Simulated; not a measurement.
# C6H11F: one molecule under many settings, part 2 of 2

Gaussian basis; the settings change from run to run.

### 9 wB97/aug-pcseg-2

Options: charge +1, multiplicity 2, a grid of angular degree 23, high accuracy, the search for lower states set to light.

The input, in.yaml:

```yaml
crystal:
  periodic: [false, false, false]
  atoms:
    - {symbol: F, position_ang: [-2.175798, 0.166510, -0.408501]}
    - {symbol: C, position_ang: [-1.294309, 0.027159, 0.668867]}
    - {symbol: C, position_ang: [-0.535182, -1.272326, 0.502187]}
    - {symbol: C, position_ang: [0.406082, -1.231545, -0.694358]}
    - {symbol: C, position_ang: [1.343712, -0.034166, -0.618644]}
    - {symbol: C, position_ang: [0.560236, 1.265864, -0.497461]}
    - {symbol: C, position_ang: [-0.380472, 1.234083, 0.699793]}
    - {symbol: H, position_ang: [-1.918928, -0.005174, 1.567999]}
    - {symbol: H, position_ang: [0.036398, -1.444344, 1.422060]}
    - {symbol: H, position_ang: [-1.250212, -2.094663, 0.412970]}
    - {symbol: H, position_ang: [-0.186673, -1.170193, -1.613095]}
    - {symbol: H, position_ang: [0.975744, -2.163359, -0.749935]}
    - {symbol: H, position_ang: [2.003910, -0.143541, 0.251770]}
    - {symbol: H, position_ang: [1.991929, -0.004758, -1.499157]}
    - {symbol: H, position_ang: [-0.026693, 1.421609, -1.408757]}
    - {symbol: H, position_ang: [1.240027, 2.118229, -0.412374]}
    - {symbol: H, position_ang: [-0.988738, 2.141418, 0.746945]}
    - {symbol: H, position_ang: [0.198956, 1.189218, 1.629691]}
basis:
  gaussian: {orbitals: aug-pcseg-2, final_grid: {core_spheres: 8, valence_spheres: 7, degree: 23}}
total_charge: 1
magnetization: {spin_polarized: true, initial_magnetization: 1}
hamiltonian: {xc: {name: wB97}}
accuracy: high
scf: {lower_state_search: light}
output: {forces: true}
```

Started as:

```bash
> dft run in.yaml --threads 2 --pin off --events-out ev --progress --plain --max-ram 32768MiB --backend cuda --devices 0, --max-vram 18GiB
```

The log of the run, cut to the lines that bear on the results:

```text
Functional definition: wB97
  name "wB97"
  cite "Chai & Head-Gordon, J. Chem. Phys. 128, 084106 (2008) doi:10.1063/1.2834918"
  cite "Becke, J. Chem. Phys. 107, 8554 (1997) doi:10.1063/1.475007"
[...]
  # The coefficients of nought are those of the uniform gas.
[...]
      + integral(e_c_pw_opposite_spin*poly(b97_u_opposite, 1, cos1, cos2, cos3, cos4))
8323 factors; integrals over basis functions are off by at most 3.6e-9 eV
1574 factors; integrals over basis functions are off by at most 2.5e-9 eV
[...]
mean field -9110.25397782 eV, -334.7956585331 hartree, gradient 2.0e-8 eV, S^2 0.754610; 6 other end points of the search recorded, 0 dependent functions left out
[...]
reference -9110.25397534 eV, -334.7956584416 hartree; 28, 27 occupied and 547, 548 virtual orbitals, 8323 factors
Total energy: -9110.25397534 eV, -334.7956584416 hartree
[...]
Atom 8 at     0.036398    -1.444344     1.422060 Å, force    -0.065016     0.196085    -0.014384 eV/Å
Atom 9 at    -1.250212    -2.094663     0.412970 Å, force    -0.645371     0.296739    -0.123091 eV/Å
Atom 10 at    -0.186673    -1.170193    -1.613095 Å, force     0.020315    -0.170484     0.029979 eV/Å
Atom 11 at     0.975744    -2.163359    -0.749935 Å, force     0.648628    -0.006884     0.062377 eV/Å
Atom 12 at     2.003910    -0.143541     0.251770 Å, force    -0.045200     0.010906    -0.102943 eV/Å
Atom 13 at     1.991929    -0.004758    -1.499157 Å, force    -0.085167    -0.001698     0.088215 eV/Å
Atom 14 at    -0.026693     1.421609    -1.408757 Å, force     0.040710     0.159936     0.056029 eV/Å
Atom 15 at     1.240027     2.118229    -0.412374 Å, force     0.643975    -0.082269     0.056433 eV/Å
Atom 16 at    -0.988738     2.141418     0.746945 Å, force    -0.675585    -0.192751    -0.161683 eV/Å
Atom 17 at     0.198956     1.189218     1.629691 Å, force    -0.088353    -0.182000    -0.044192 eV/Å
Dipole moment:     0.438299    -0.052315     0.320408 e Å
```

Run time: 74 s. Hardware: 1 × H100 (card shared with other runs) with 2 threads of AMD EPYC 7R13, shared host; peak host memory 2.2 GiB.

Largest force 4.138 eV/Å, ⟨S²⟩ 0.755.

### 10 B97/def2-mTZVP

Set apart from the defaults: coordinates scaled by 1.12.

The input, in.yaml:

```yaml
crystal:
  periodic: [false, false, false]
  atoms:
    - {symbol: F, position_ang: [-2.436893, 0.186491, -0.457522]}
    - {symbol: C, position_ang: [-1.449627, 0.030419, 0.749131]}
    - {symbol: C, position_ang: [-0.599404, -1.425005, 0.562449]}
    - {symbol: C, position_ang: [0.454812, -1.379331, -0.777681]}
    - {symbol: C, position_ang: [1.504958, -0.038266, -0.692881]}
    - {symbol: C, position_ang: [0.627464, 1.417768, -0.557156]}
    - {symbol: C, position_ang: [-0.426129, 1.382173, 0.783768]}
    - {symbol: H, position_ang: [-2.149199, -0.005794, 1.756158]}
    - {symbol: H, position_ang: [0.040765, -1.617665, 1.592707]}
    - {symbol: H, position_ang: [-1.400238, -2.346023, 0.462527]}
    - {symbol: H, position_ang: [-0.209073, -1.310617, -1.806667]}
    - {symbol: H, position_ang: [1.092833, -2.422962, -0.839927]}
    - {symbol: H, position_ang: [2.244379, -0.160766, 0.281982]}
    - {symbol: H, position_ang: [2.230961, -0.005329, -1.679056]}
    - {symbol: H, position_ang: [-0.029896, 1.592202, -1.577808]}
    - {symbol: H, position_ang: [1.388830, 2.372416, -0.461858]}
    - {symbol: H, position_ang: [-1.107386, 2.398388, 0.836578]}
    - {symbol: H, position_ang: [0.222831, 1.331924, 1.825253]}
basis:
  gaussian: {orbitals: def2-mTZVP}
hamiltonian: {xc: {name: B97}}
output: {forces: true}
```

Started as:

```bash
> dft run in.yaml --threads 2 --pin off --events-out ev --progress --plain --max-ram 32768MiB --backend cpu
```

The log of the run, cut to the lines that bear on the results:

```text
Functional definition: B97
  name "B97"
  cite "Becke, J. Chem. Phys. 107, 8554 (1997) doi:10.1063/1.475007"
[...]
      + integral(e_c_pw_opposite_spin*poly(b97_u_opposite, cos0, cos1, cos2))
1599 factors; integrals over basis functions are off by at most 1.1e-3 eV
[...]
mean field -9113.94682047 eV, -334.9313679973 hartree, gradient 1.2e-5 eV, S^2 0.000000; 0 other end points of the search recorded, 0 dependent functions left out
[...]
reference -9113.94685170 eV, -334.9313691448 hartree; 28, 28 occupied and 138, 138 virtual orbitals, 1599 factors
Total energy: -9113.94685170 eV, -334.9313691448 hartree
Atom 0 at    -2.436893     0.186491    -0.457522 Å, force     2.241138    -0.351091     2.698564 eV/Å
Atom 1 at    -1.449627     0.030419     0.749131 Å, force     0.093947    -0.001790    -0.050853 eV/Å
[...]
Atom 8 at     0.040765    -1.617665     1.592707 Å, force    -1.573489     0.596816    -2.552327 eV/Å
Atom 9 at    -1.400238    -2.346023     0.462527 Å, force     1.992207     2.369491     0.156107 eV/Å
Atom 10 at    -0.209073    -1.310617    -1.806667 Å, force     1.626928    -0.096434     2.650081 eV/Å
Atom 11 at     1.092833    -2.422962    -0.839927 Å, force    -1.550345     2.632420     0.273034 eV/Å
Atom 12 at     2.244379    -0.160766     0.281982 Å, force    -1.902386     0.305371    -2.383869 eV/Å
Atom 13 at     2.230961    -0.005329    -1.679056 Å, force    -1.909667    -0.071688     2.404393 eV/Å
Atom 14 at    -0.029896     1.592202    -1.577808 Å, force     1.600903    -0.518051     2.616840 eV/Å
Atom 15 at     1.388830     2.372416    -0.461858 Å, force    -1.863029    -2.433292    -0.126348 eV/Å
Atom 16 at    -1.107386     2.398388     0.836578 Å, force     1.686060    -2.590320    -0.234926 eV/Å
Atom 17 at     0.222831     1.331924     1.825253 Å, force    -1.609969     0.005811    -2.598922 eV/Å
Dipole moment:     0.380460    -0.047552     0.305275 e Å
```

Wall time 9.5 s (2 threads of AMD EPYC 7R13, shared host).

Largest force 3.525 eV/Å, dipole 2.35 D.

### 11 The runs in one table

| level | charge | multiplicity | geometry | functions | energy (eV) | time |
| --- | --- | --- | --- | --- | --- | --- |
| wPBEh/cc-pVTZ-DK | 0 | 3 | relaxed, point charge | 364 | -9109.545 | 55 s |
| MP2/6-31++G** | 1 | 2 | relaxed | 199 | -9080.931 | 80 s |
| SPW92/def2-TZVPP | 0 | 1 | relaxed | 371 | -9045.030 | 16 s |
| B2GP-PLYP/aug-pcseg-2 | -1 | 2 | scaled | 575 | -9107.315 | 5.3 min |
| RPBE/cc-pVTZ-DK | 0 | 1 | relaxed | 364 | -9128.819 | 5.5 s |
| LC-wPBE/6-31G* | 0 | 1 | relaxed | 127 | -9113.712 | 3.3 s |
| RPA/def2-SVPD | 0 | 1 | shaken | 231 | -9083.380 | 13 s |
| wB97/aug-pcseg-2 | 1 | 2 | relaxed | 575 | -9110.254 | 74 s |
| B97/def2-mTZVP | 0 | 1 | scaled | 166 | -9113.947 | 9.5 s |

### 12 Outcome

The summary covers parts 1 to 2.

```
                                         quantity                           value
                                             runs                               9
                                         quickest           LC-wPBE/6-31G*, 3.3 s
                                          slowest  B2GP-PLYP/aug-pcseg-2, 5.3 min
spread of total energies, same state and geometry                         83.8 eV
                  dipole, same state and geometry                  1.60 to 1.71 D
```

B2GP-PLYP/aug-pcseg-2 took 98 times as long as LC-wPBE/6-31G*. The jobs differ in tasks and options as well as level. The totals spread over 84 eV; they can't be compared across methods or bases. At the PBE0-D4/def2-TZVP geometry and in the same state, runs without warnings or point charges leave forces up to 0.62 eV/Å (SPW92/def2-TZVPP), against 3.5 eV/Å where the atoms were moved.
